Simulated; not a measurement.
# BPd2: structure and electronic properties, part 3 of 4

Aim: for BPd2, relax cell and atoms, compute bands, density of states and charges and compare with the cell as listed.

DFT PBE, scalar-relativistic, plane waves, PAW. Earlier steps stand in the parts before.

## 4. Changed: ecutwfc 450 eV, xc revpbe

File input.yaml:

```yaml
crystal:
  lattice:
    - [4.7673922188, 0.0, 0.0]
    - [0.0, 5.1478977763, 0.0]
    - [0.0, 0.0, 3.1560255933]
  atoms:
    - { symbol: B, position: [0.0, 0.0, 0.0] }
    - { symbol: B, position: [0.5, 0.5, 0.5] }
    - { symbol: Pd, position: [0.2559324855, 0.3429776532, 0.0] }
    - { symbol: Pd, position: [0.7440675145, 0.6570223468, 0.0] }
    - { symbol: Pd, position: [0.7559324855, 0.1570223468, 0.5] }
    - { symbol: Pd, position: [0.2440675145, 0.8429776532, 0.5] }
basis:
  ecutwfc: "450 eV"
kpoints:
  mp_grid: { grid: [8, 8, 12] }
hamiltonian:
  xc: revpbe
scf:
  occupations: { method: gaussian, width: 0.1 }
output:
  forces: true
  eigenvalues: true
  stress: true
```

The run is started by

```
$ dft run input.yaml --threads 1 --pin off --max-ram 2560MiB --backend cpu --events-out ev --progress --plain --runs-dir out
```

What it wrote, shortened:

```text
Warning: RAYON_NUM_THREADS=1 ignored (pool sized by the plan → 1); use --threads N
[...]
Pseudopotentials: kind: paw
Pseudopotential: B, paw, valence charge 3, recommended cutoff 420 eV (normal), B.paw
Pseudopotential: Pd, paw, valence charge 18, recommended cutoff 420 eV (normal), Pd.paw
Functional definition: revPBE
[...]
Crystal: 6 atoms, lattice volume = 77.455 Å³
[...]
  atom   3  Pd    -0.02039740    -0.00518344     0.00000000
  atom   4  Pd     0.02039740     0.00518344     0.00000000
  atom   5  Pd    -0.02039740     0.00518344     0.00000000
  atom   6  Pd     0.02039740    -0.00518344     0.00000000
[...]
--- Stress (GPa, compression-positive) ---
        3.057967       0.000000       0.000000
        0.000000       2.921763       0.000000
        0.000000       0.000000       2.884720
  P = ⅓ Tr σ = 2.9548 GPa (29.548 kbar)
--- Band table (eV; the first three rows and the last of 175) ---
[...]
```

Wall time 22 s (1 thread of Intel Xeon Platinum 8488C (Sapphire Rapids), shared host); peak memory 0.77 GiB.

| run | ending | energy change | pressure (GPa) | gap (eV) | force (eV/Å) | cycles | time |
| --- | --- | --- | --- | --- | --- | --- | --- |
| step 3 | converged | - | 0.0 | 0.00 | 0.00 | - | 2 min |
| variant | converged | not comparable | 3.0 | 0.00 | 0.02 | 6 | 22 s |

A change of functional puts the total energy on another scale; the pressure goes from 0.0 to 3.0 GPa. The cutoff changed too.

## 5. Static run: bands, density of states and charges

File input.yaml:

```yaml
crystal:
  lattice:
    - [4.7673922188, 0.0, 0.0]
    - [0.0, 5.1478977763, 0.0]
    - [0.0, 0.0, 3.1560255933]
  atoms:
    - { symbol: B, position: [0.0, 0.0, 0.0] }
    - { symbol: B, position: [0.5, 0.5, 0.5] }
    - { symbol: Pd, position: [0.2559324855, 0.3429776532, 0.0] }
    - { symbol: Pd, position: [0.7440675145, 0.6570223468, 0.0] }
    - { symbol: Pd, position: [0.7559324855, 0.1570223468, 0.5] }
    - { symbol: Pd, position: [0.2440675145, 0.8429776532, 0.5] }
basis:
  ecutwfc: 420
kpoints:
  mp_grid: { grid: [8, 8, 12] }
  band_path:
    path:
      - [[0.0, 0.0, 0.0], [0.5, 0.0, 0.0], [0.5, 0.5, 0.0], [0.0, 0.5, 0.0], [0.0, 0.0, 0.0], [0.0, 0.0, 0.5], [0.5, 0.0, 0.5], [0.5, 0.5, 0.5], [0.0, 0.5, 0.5], [0.0, 0.0, 0.5]]
      - [[0.5, 0.0, 0.0], [0.5, 0.0, 0.5]]
      - [[0.0, 0.5, 0.0], [0.0, 0.5, 0.5]]
      - [[0.5, 0.5, 0.0], [0.5, 0.5, 0.5]]
    npoints: 14
hamiltonian:
  xc: pbe
scf:
  occupations: { method: gaussian, width: 0.1 }
  n_extra_bands: 15
output:
  forces: true
  stress: true
  eigenvalues: true
  populations: true
  dos: { projected: true, de: 0.02, nscf_kmesh: { grid: [12, 12, 18] } }
  bader: true
  write_density: true
  write_potential: true
  elf: true
  volumetric_format: npy
```

The run is started by

```
$ dft run input.yaml --threads 1 --pin off --max-ram 2560MiB --backend cpu --events-out ev --progress --plain --runs-dir out
```

What it wrote:

```text
Warning: RAYON_NUM_THREADS=1 ignored (pool sized by the plan → 1); use --threads N
scf.n_extra_bands = 15 over 39 filled bands (N_el = 78.0): the run solves 54 bands
[... 9 set-up lines as earlier in the session ...]
Crystal: 6 atoms, lattice volume = 77.455 Å³
Basis set: ecut = 420 eV, 1501 PW (Γ), exchange–correlation on 64×72×48 points (8 copies of the dense FFT grid, shifted against one another)
Bands: 54, of which v1, the nominal top of the filled ones, is band 39 counted from 1 (38 counted from 0)
[... 1 set-up line as earlier in the session ...]
Space group: Pnnm (ITA 58), of the structure as read, at distance tolerance 4.3e-5 Å
k-points: 175 of 768
[... 8 set-up lines as earlier in the session ...]
SCF iter   1: F=—  HF=-28204.885712 eV  |F-HF|=—  |Δ(HF+E_count)|=         —  Δρ=4.73e-3  dr2=7.91e-3  ethr=1.77e-3  ⟨swp⟩=5.1  Hψ=36672  notcnv=0  defer=392
preconditioner: auto → Kerker (q_TF=auto, 2.731 Å⁻¹)  [metal: Δε(μ)=0.006 eV  Ē_g=11.586 eV  σ=0.100 eV  W_gap=0.04  n_scr=30 (ndim 8)  ℏωp=28.6 eV  f_vac=0.000  D(μ)=1.70/eV (n_scr^D=10)]
SCF iter   2: F=—  HF=-28204.885863 eV  |F-HF|=—  |Δ(HF+E_count)|=   1.51e-4  Δρ=2.46e-3  dr2=2.05e-3  ethr=1.01e-5  ⟨swp⟩=1.0  Hψ=11031  notcnv=0  defer=508
SCF iter   3: F=—  HF=-28204.886162 eV  |F-HF|=—  |Δ(HF+E_count)|=   2.99e-4  Δρ=3.80e-4  dr2=9.45e-5  ethr=2.63e-6  ⟨swp⟩=2.1  Hψ=11583  notcnv=0  defer=508
SCF iter   4: F=—  HF=-28204.886113 eV  |F-HF|=—  |Δ(HF+E_count)|=   4.94e-5  Δρ=8.69e-5  dr2=7.15e-6  ethr=1.21e-7  ⟨swp⟩=2.0  Hψ=11277  notcnv=0  defer=508
SCF iter   5: F=—  HF=-28204.886112 eV  |F-HF|=—  |Δ(HF+E_count)|=   1.17e-6  Δρ=2.70e-5  dr2=7.30e-7  ethr=9.16e-9  ⟨swp⟩=2.4  Hψ=11637  notcnv=0  defer=508
SCF iter   6: F=-28204.886112 eV  HF=-28204.886112 eV  |F-HF|=2.24e-9  |Δ(HF+E_count)|=   3.00e-8  Δρ=7.42e-6  dr2=3.83e-8  ethr=1.28e-10  ⟨swp⟩=12.7  Hψ=62122  notcnv=0
SCF 1 converged in 6 iterations: F = -28204.886112 eV  dr2 = 3.83e-8
NSCF: frozen V_eff on 172 k-points
NSCF: frozen V_eff on 490 k-points
SCF converged after 6 iterations
Free energy (F): -28204.886112 eV
Harris-Foulkes:  -28204.886112 eV  (|F-HF|=2.24e-9)
Internal energy: -28204.877594 eV  (E = F + TS)
E sigma→0 (E₀):  -28204.881853 eV
Entropy (-TS):   -0.008517 eV (-1.420 meV/atom)
Fermi energy:    17.232532 eV
--- Per-component energies (eV) ---
  E_band       = -733.000588
  E_kinetic    = 2145.469088
  E_local      = -8103.781817  (includes V_loc(G=0)·N_el)
  E_nonlocal   = 890.974751
  E_hartree    = 3289.565646
  E_xc         = -738.772876
  E_vxc        = -922.677167  (∫ρ·V_xc dr)
  E_paw        = -15157.438691  (= ΣΔE_a)
  E_vpaw       = -1322.117354  (= ΣTr[D̂ρ^β])
  E_aug_tail   = 0.000868  (compensation charges beyond the density's cutoff)
  E_ewald      = -10530.894564
  E_smearing   = -0.008517  (= −TS)
  E_closure    = -0.000000  (closes the sum)
  Σ components = -28204.886112   (vs F -28204.886112, Δ=0.00e0)
--- Forces (eV/Å), atoms counted from 1 ---
  atom   1  B      0.00000000     0.00000000     0.00000000
  atom   2  B      0.00000000     0.00000000     0.00000000
  atom   3  Pd     0.00116176     0.00005973     0.00000000
  atom   4  Pd    -0.00116176    -0.00005973     0.00000000
  atom   5  Pd     0.00116176    -0.00005973     0.00000000
  atom   6  Pd    -0.00116176     0.00005973     0.00000000
  max |Σ_I F_I| component: 0.00e0 eV/Å
--- Stress (GPa, compression-positive) ---
        0.042417       0.000000       0.000000
        0.000000      -0.020618       0.000000
        0.000000       0.000000      -0.002822
  P = ⅓ Tr σ = 0.0063 GPa (0.063 kbar)
--- Band table (eV; the first three rows and the last of 175) ---
  k-point 0: bands = ["-67.7316", "-67.7113", "-67.7112", "-67.7110", "-33.7542", "-33.6346", "-33.6293", "-33.6092", "-33.5217", "-33.4735", "-33.4727", "-33.4537", "-33.2792", "-33.1822", "-33.1752", "-33.1692", "6.7295", "9.3959", "10.6712", "11.1005", "11.3084", "12.0833", "12.2623", "12.6562", "13.0894", "13.5920", "13.7194", "13.7354", "13.7661", "13.9969", "14.0331", "14.0437", "14.1599", "15.1113", "15.4553", "15.4574", "15.5818", "15.6710", "17.2295", "18.1051", "18.7643", "19.8673", "19.9433", "20.9803", "23.6431", "24.3663", "25.5197", "28.1020", "28.4458", "28.7428", "29.9932", "30.6691", "30.7300", "30.8337"]
  k-point 1: bands = ["-67.7311", "-67.7113", "-67.7111", "-67.7108", "-33.7520", "-33.6364", "-33.6283", "-33.6089", "-33.5238", "-33.4768", "-33.4761", "-33.4581", "-33.2771", "-33.1821", "-33.1767", "-33.1695", "6.8189", "9.3974", "10.7659", "11.1976", "11.2533", "12.1113", "12.3127", "12.6303", "13.0664", "13.4700", "13.5174", "13.6278", "13.8862", "13.8902", "14.0795", "14.2111", "14.2803", "15.1591", "15.1880", "15.4116", "15.5962", "15.8036", "17.3130", "18.3409", "18.8232", "19.6213", "20.0438", "21.0638", "23.6616", "24.0478", "25.6239", "28.0463", "28.2598", "29.0510", "29.7669", "29.7949", "30.1363", "30.6730"]
  k-point 2: bands = ["-67.7296", "-67.7119", "-67.7106", "-67.7104", "-33.7454", "-33.6418", "-33.6256", "-33.6082", "-33.5293", "-33.4857", "-33.4851", "-33.4706", "-33.2711", "-33.1817", "-33.1811", "-33.1704", "7.0763", "9.3846", "11.0336", "11.1227", "11.4622", "12.1813", "12.4449", "12.5444", "13.0014", "13.1983", "13.3313", "13.5066", "13.6292", "14.0834", "14.1821", "14.3453", "14.3988", "15.0534", "15.2495", "15.3297", "15.4677", "16.0157", "17.4688", "18.8387", "18.9503", "19.1417", "20.3119", "21.2502", "22.9848", "24.0488", "25.8798", "27.3904", "27.6942", "29.0487", "29.2460", "29.3276", "29.4640", "30.3365"]
  k-point 174: bands = ["-67.7151", "-67.7151", "-67.7122", "-67.7122", "-33.7097", "-33.7097", "-33.6063", "-33.6063", "-33.5360", "-33.5360", "-33.5144", "-33.5144", "-33.2199", "-33.2199", "-33.1729", "-33.1729", "8.5161", "8.5161", "11.5290", "11.5290", "12.1436", "12.1436", "12.4189", "12.4189", "12.9929", "12.9929", "13.5331", "13.5331", "14.4697", "14.4697", "15.0849", "15.0849", "15.2431", "15.2431", "15.3834", "15.3834", "16.0262", "16.0262", "16.0820", "16.0820", "19.0527", "19.0527", "19.2059", "19.2059", "24.2134", "24.2134", "26.1907", "26.1907", "26.8307", "26.8307", "28.4900", "28.4900", "31.6318", "31.6318"]
--- Löwdin populations: 6 sites ---
  site symbol       q [e]
     0      B      4.4313
     1      B      4.4313
     2     Pd     17.1362
     3     Pd     17.1362
     4     Pd     17.1362
     5     Pd     17.1362
  spilling = 0.007597 (of n_electrons = 78.000000)
--- Bader charges: 6 sites ---
  site symbol  charge [e]  shift [e]
     0      B      0.1721     0.0143
     1      B      0.1720     0.0143
     2     Pd     -0.0860     0.0071
     3     Pd     -0.0860     0.0071
     4     Pd     -0.0860     0.0071
     5     Pd     -0.0860     0.0071
  estimated error of the sums over rays = 4.2e-4 e
```

Run time: 2.4 min. Hardware: 1 thread of Intel Xeon Platinum 8488C (Sapphire Rapids), shared host; peak memory 1.3 GiB.

Per atom:

```csv
atom,Löwdin electrons,Bader charge (e),Bader volume (Å³)
B1,4.43,+0.17,6.7
B2,4.43,+0.17,6.7
Pd3,17.14,-0.09,16.0
Pd4,17.14,-0.09,16.0
Pd5,17.14,-0.09,16.0
Pd6,17.14,-0.09,16.0
```

The Löwdin counts miss 0.59 of the 78 electrons, which the atomic orbitals do not span, so they are no charges.

From bands.tsv, the levels nearest the Fermi level at the path's corners, in eV from the Fermi level:

| point | band 37 | band 38 | band 39 | band 40 | band 41 | band 42 | band 43 | band 44 |
| --- | --- | --- | --- | --- | --- | --- | --- | --- |
| Γ | -1.65 | -1.56 | 0.00 | 0.87 | 1.53 | 2.63 | 2.71 | 3.75 |
| X | -1.65 | -1.65 | -1.34 | -1.34 | 2.24 | 2.24 | 4.92 | 4.92 |
| S | -2.08 | -2.08 | -1.56 | -1.56 | 4.21 | 4.21 | 5.29 | 5.29 |
| Y | -1.94 | -1.94 | 0.78 | 0.78 | 1.97 | 1.97 | 4.87 | 4.87 |
| Γ | -1.65 | -1.56 | 0.00 | 0.87 | 1.53 | 2.63 | 2.71 | 3.75 |
| Z | -1.53 | -1.53 | 1.39 | 1.39 | 1.66 | 1.66 | 2.63 | 2.63 |
| U | -1.84 | -1.84 | -0.03 | -0.03 | 2.76 | 2.76 | 3.29 | 3.29 |
| R | -1.21 | -1.21 | -1.15 | -1.15 | 1.82 | 1.82 | 1.97 | 1.97 |
| T | -0.74 | -0.74 | -0.48 | -0.48 | 1.90 | 1.90 | 2.34 | 2.34 |
| Z | -1.53 | -1.53 | 1.39 | 1.39 | 1.66 | 1.66 | 2.63 | 2.63 |
| X | -1.65 | -1.65 | -1.34 | -1.34 | 2.24 | 2.24 | 4.92 | 4.92 |
| U | -1.84 | -1.84 | -0.03 | -0.03 | 2.76 | 2.76 | 3.29 | 3.29 |
| Y | -1.94 | -1.94 | 0.78 | 0.78 | 1.97 | 1.97 | 4.87 | 4.87 |
| T | -0.74 | -0.74 | -0.48 | -0.48 | 1.90 | 1.90 | 2.34 | 2.34 |
| S | -2.08 | -2.08 | -1.56 | -1.56 | 4.21 | 4.21 | 5.29 | 5.29 |
| R | -1.21 | -1.21 | -1.15 | -1.15 | 1.82 | 1.82 | 1.97 | 1.97 |

States per cell in windows of 1 eV, from dos.tsv and pdos.tsv (zero at the Fermi level):

```
from  to  total  B 2p  Pd 4d
  -8  -7   0.08  0.00   0.03
  -7  -6   2.21  0.75   1.36
  -6  -5   5.08  1.52   3.41
  -5  -4   8.98  1.26   7.45
  -4  -3   8.40  0.42   7.73
  -3  -2   8.83  0.31   8.37
  -2  -1   6.70  0.40   6.04
  -1   0   1.82  0.55   0.98
   0   1   1.48  0.53   0.58
   1   2   1.24  0.57   0.39
   2   3   3.52  1.89   0.99
   3   4   2.60  1.54   0.64
   4   5   1.07  0.54   0.20
   5   6   1.06  0.32   0.12
```

Below -8 eV lie 36 or so more states.

Density in a lattice plane of the grid's cell (edges 4.77 and 5.15 Å, at 0.000 of the third edge), which holds B and Pd.

Values in e/Å³, 12 rows by 12 columns:
```
 0.62  0.61  0.39  0.22  0.14  0.09  0.09  0.12  0.19  0.30  0.47  0.66
 0.46  0.36  0.26  0.19  0.14  0.11  0.14  0.30  0.82  1.29  0.90  0.58
 0.30  0.20  0.16  0.14  0.13  0.13  0.24  1.08  5.70  8.56  4.81  0.92
 0.28  0.15  0.13  0.13  0.13  0.16  0.35  2.32 10.97 13.67  9.77  1.65
 0.24  0.17  0.21  0.26  0.23  0.22  0.33  1.41  7.36 10.82  6.44  1.04
 0.21  0.35  1.00  1.84  1.11  0.44  0.30  0.44  1.11  1.84  1.00  0.35
 0.24  1.04  6.44 10.82  7.36  1.41  0.33  0.22  0.23  0.26  0.21  0.17
 0.28  1.65  9.77 13.67 10.97  2.32  0.35  0.16  0.13  0.13  0.13  0.15
 0.30  0.92  4.81  8.56  5.70  1.08  0.24  0.13  0.13  0.14  0.16  0.20
 0.46  0.58  0.90  1.29  0.82  0.30  0.14  0.11  0.14  0.19  0.26  0.36
 0.62  0.66  0.47  0.30  0.19  0.12  0.09  0.09  0.14  0.22  0.39  0.61
 0.24  0.62  0.46  0.23  0.13  0.09  0.07  0.09  0.13  0.23  0.46  0.62
```
Columns run along the first of these edges and rows up along the second, over one cell in 12 and 12 even steps from the bottom left corner. Atoms in the plane (fractional): B at (0.00, 0.00), Pd at (0.26, 0.34), Pd at (0.74, 0.66).

ELF in the same plane.

Values, 12 rows by 12 columns:
```
0.26 0.48 0.54 0.29 0.17 0.14 0.14 0.15 0.18 0.28 0.55 0.56
0.57 0.52 0.35 0.20 0.15 0.16 0.17 0.20 0.31 0.36 0.35 0.47
0.27 0.28 0.20 0.16 0.16 0.17 0.18 0.36 0.53 0.49 0.51 0.33
0.19 0.18 0.17 0.16 0.17 0.19 0.19 0.48 0.48 0.24 0.51 0.45
0.18 0.17 0.17 0.17 0.15 0.19 0.19 0.38 0.54 0.47 0.53 0.37
0.18 0.21 0.37 0.45 0.33 0.17 0.21 0.17 0.33 0.45 0.37 0.21
0.18 0.37 0.53 0.47 0.54 0.38 0.19 0.19 0.15 0.17 0.17 0.17
0.19 0.45 0.51 0.24 0.48 0.48 0.19 0.19 0.17 0.16 0.17 0.18
0.27 0.33 0.51 0.49 0.53 0.36 0.18 0.17 0.16 0.16 0.20 0.28
0.57 0.47 0.35 0.36 0.31 0.20 0.17 0.16 0.15 0.20 0.35 0.52
0.26 0.56 0.55 0.28 0.18 0.15 0.14 0.14 0.17 0.29 0.54 0.48
0.02 0.20 0.60 0.36 0.19 0.13 0.11 0.13 0.19 0.36 0.60 0.20
```
Columns run along the first of these edges and rows up along the second, over one cell in 12 and 12 even steps from the bottom left corner. Atoms in the plane (fractional): B at (0.00, 0.00), Pd at (0.26, 0.34), Pd at (0.74, 0.66).

Both are smooth fields of the valence electrons: close to the nuclei they are not physical.

Outside the cores ELF peaks at 0.66 on the B–Pd line, 0.7 Å from B.

## 6. A further run, with the input changed

File input.yaml:

```yaml
crystal:
  lattice:
    - [4.7673922188, 0.0, 0.0]
    - [0.0, 5.1478977763, 0.0]
    - [0.0, 0.0, 3.1560255933]
  atoms:
    - { symbol: B, position: [0.0, 0.0, 0.0] }
    - { symbol: B, position: [0.5, 0.5, 0.5] }
    - { symbol: Pd, position: [0.2559324855, 0.3429776532, 0.0] }
    - { symbol: Pd, position: [0.7440675145, 0.6570223468, 0.0] }
    - { symbol: Pd, position: [0.7559324855, 0.1570223468, 0.5] }
    - { symbol: Pd, position: [0.2440675145, 0.8429776532, 0.5] }
basis:
  ecutwfc: 420
kpoints:
  mp_grid: { grid: [8, 8, 12] }
hamiltonian:
  xc: pbe
scf:
  occupations: { method: gaussian, width: 2.0 }
  max_iter: 50
output:
  forces: true
  eigenvalues: true
  stress: true
```

The run is started by

```
$ dft run input.yaml --threads 1 --pin off --max-ram 2560MiB --backend cpu --events-out ev --progress --plain --runs-dir out
```

What it wrote, shortened:

```text
Warning: RAYON_NUM_THREADS=1 ignored (pool sized by the plan → 1); use --threads N
band count auto-derived: 56 (N_el = 78.0; filled up to band 39; 47 by the electrons, moments and atoms)
[...]
[... 4 set-up lines as earlier in the session ...]
[...]
Crystal: 6 atoms, lattice volume = 77.455 Å³
[...]
  atom   3  Pd    -0.14210411    -0.06833976     0.00000000
  atom   4  Pd     0.14210411     0.06833976     0.00000000
  atom   5  Pd    -0.14210411     0.06833976     0.00000000
  atom   6  Pd     0.14210411    -0.06833976     0.00000000
[...]
--- Stress (GPa, compression-positive) ---
        6.305511       0.000000       0.000000
        0.000000       6.074700       0.000000
        0.000000       0.000000       6.775083
  P = ⅓ Tr σ = 6.3851 GPa (63.851 kbar)
--- Band table (eV; the first three rows and the last of 175) ---
[...]
```

It took 22 s on 1 thread of Intel Xeon Platinum 8488C (Sapphire Rapids), shared host; peak memory 0.81 GiB.

## 7. Checking the result

The program finished normally. Convergence says nothing about whether the input makes sense.

In the input, scf.occupations.width is 2.0. The width is far wider than usual, so occupations near the Fermi level are blurred and the entropy term grows.

The way back: set scf.occupations.width to 0.1.

| run | ending | energy change | pressure (GPa) | gap (eV) | force (eV/Å) | cycles | time |
| --- | --- | --- | --- | --- | --- | --- | --- |
| step 5 | converged | 0 | 0.0 | 0.00 | 0.00 | 6 | 2.4 min |
| altered | converged | +77.9 meV/atom (σ→0) | 6.4 | 0.00 | 0.16 | 7 | 22 s |

Changing the smearing moves the energy by +77.9 meV/atom (σ→0 values), and the pressure goes from 0.0 to 6.4 GPa and the largest force goes from 0.00 to 0.16 eV/Å.

## 8. Back to the database's cell

File input.yaml:

```yaml
crystal:
  lattice:
    - [4.6918, 0.0, 0.0]
    - [0.0, 5.1271, 0.0]
    - [0.0, 0.0, 3.1096]
  atoms:
    - { symbol: B, position: [0.0, 0.0, 0.0] }
    - { symbol: B, position: [0.5, 0.5, 0.5] }
    - { symbol: Pd, position: [0.25, 0.34489, 0.0] }
    - { symbol: Pd, position: [0.75, 0.65511, 0.0] }
    - { symbol: Pd, position: [0.75, 0.15511, 0.5] }
    - { symbol: Pd, position: [0.25, 0.84489, 0.5] }
basis:
  ecutwfc: 420
kpoints:
  mp_grid: { grid: [8, 8, 12] }
hamiltonian:
  xc: pbe
scf:
  occupations: { method: gaussian, width: 0.1 }
output:
  forces: true
  stress: true
  eigenvalues: true
  populations: true
```

The run is started by

```
$ dft run input.yaml --threads 1 --pin off --max-ram 2560MiB --backend cpu --events-out ev --progress --plain --runs-dir out
```

What it wrote, shortened:

```text
Warning: RAYON_NUM_THREADS=1 ignored (pool sized by the plan → 1); use --threads N
[...]
[... 4 set-up lines as earlier in the session ...]
[...]
Crystal: 6 atoms, lattice volume = 74.802 Å³
[...]
--- Stress (GPa, compression-positive) ---
        6.539611       0.000000      -0.000000
        0.000000       6.176468       0.000000
       -0.000000       0.000000       6.443239
  P = ⅓ Tr σ = 6.3864 GPa (63.864 kbar)
--- Band table (eV; the first three rows and the last of 175) ---
[...]
--- Löwdin populations: 6 sites ---
  site symbol       q [e]
     0      B      4.4343
     1      B      4.4343
     2     Pd     17.1342
     3     Pd     17.1342
     4     Pd     17.1342
     5     Pd     17.1342
  spilling = 0.007623 (of n_electrons = 78.000000)
```

Run time: 22 s. Hardware: 1 thread of Intel Xeon Platinum 8488C (Sapphire Rapids), shared host; peak memory 0.72 GiB.

By site:

```csv
atom,Löwdin electrons
B1,4.43
B2,4.43
Pd3,17.13
Pd4,17.13
Pd5,17.13
Pd6,17.13
```

The Löwdin counts miss 0.59 of the 78 electrons, which the atomic orbitals do not span, so they are no charges.

## 9. Changed: ecutrho_ratio 6, dispersion d3bjatm, dr2_threshold 1.0e-11

Changes to input.yaml since step 8:

```diff
@@ -14,2 +14,3 @@
   ecutwfc: 420
+  ecutrho_ratio: 6
 kpoints:
@@ -18,8 +19,9 @@
   xc: pbe
+  dispersion: d3bjatm
 scf:
   occupations: { method: gaussian, width: 0.1 }
+  convergence: { dr2_threshold: 1.0e-11 }
 output:
   forces: true
+  eigenvalues: true
   stress: true
-  eigenvalues: true
-  populations: true
```

The run is started by

```
$ dft run input.yaml --threads 1 --pin off --max-ram 2560MiB --backend cpu --events-out ev --progress --plain --runs-dir out
```

What it wrote, shortened:

```text
Warning: RAYON_NUM_THREADS=1 ignored (pool sized by the plan → 1); use --threads N
[...]
[... 4 set-up lines as earlier in the session ...]
[...]
Crystal: 6 atoms, lattice volume = 74.802 Å³
[...]
  atom   3  Pd     0.04547507    -0.00724855    -0.00000000
  atom   4  Pd    -0.04547507     0.00724855     0.00000000
  atom   5  Pd     0.04547507     0.00724855    -0.00000000
  atom   6  Pd    -0.04547507    -0.00724855     0.00000000
[...]
--- Stress (GPa, compression-positive) ---
        1.329007       0.000000      -0.000000
        0.000000       0.991353       0.000000
       -0.000000       0.000000       1.333539
  P = ⅓ Tr σ = 1.2180 GPa (12.180 kbar)
--- Band table (eV; the first three rows and the last of 175) ---
[...]
```

Run time: 24 s. Hardware: 1 thread of Intel Xeon Platinum 8488C (Sapphire Rapids), shared host; peak memory 0.76 GiB.

| run | ending | energy change | pressure (GPa) | gap (eV) | force (eV/Å) | cycles | time |
| --- | --- | --- | --- | --- | --- | --- | --- |
| step 8 | converged | 0 | 6.4 | 0.00 | 0.05 | 6 | 22 s |
| variant | converged | -444.2 meV/atom (offset of the dispersion model) | 1.2 | 0.00 | 0.05 | 10 | 24 s |

Changing the numerical grids, dispersion term and convergence setting moves the energy by -444.2 meV/atom, and the pressure goes from 6.4 to 1.2 GPa.

(Part 3 of 4 ends here.)
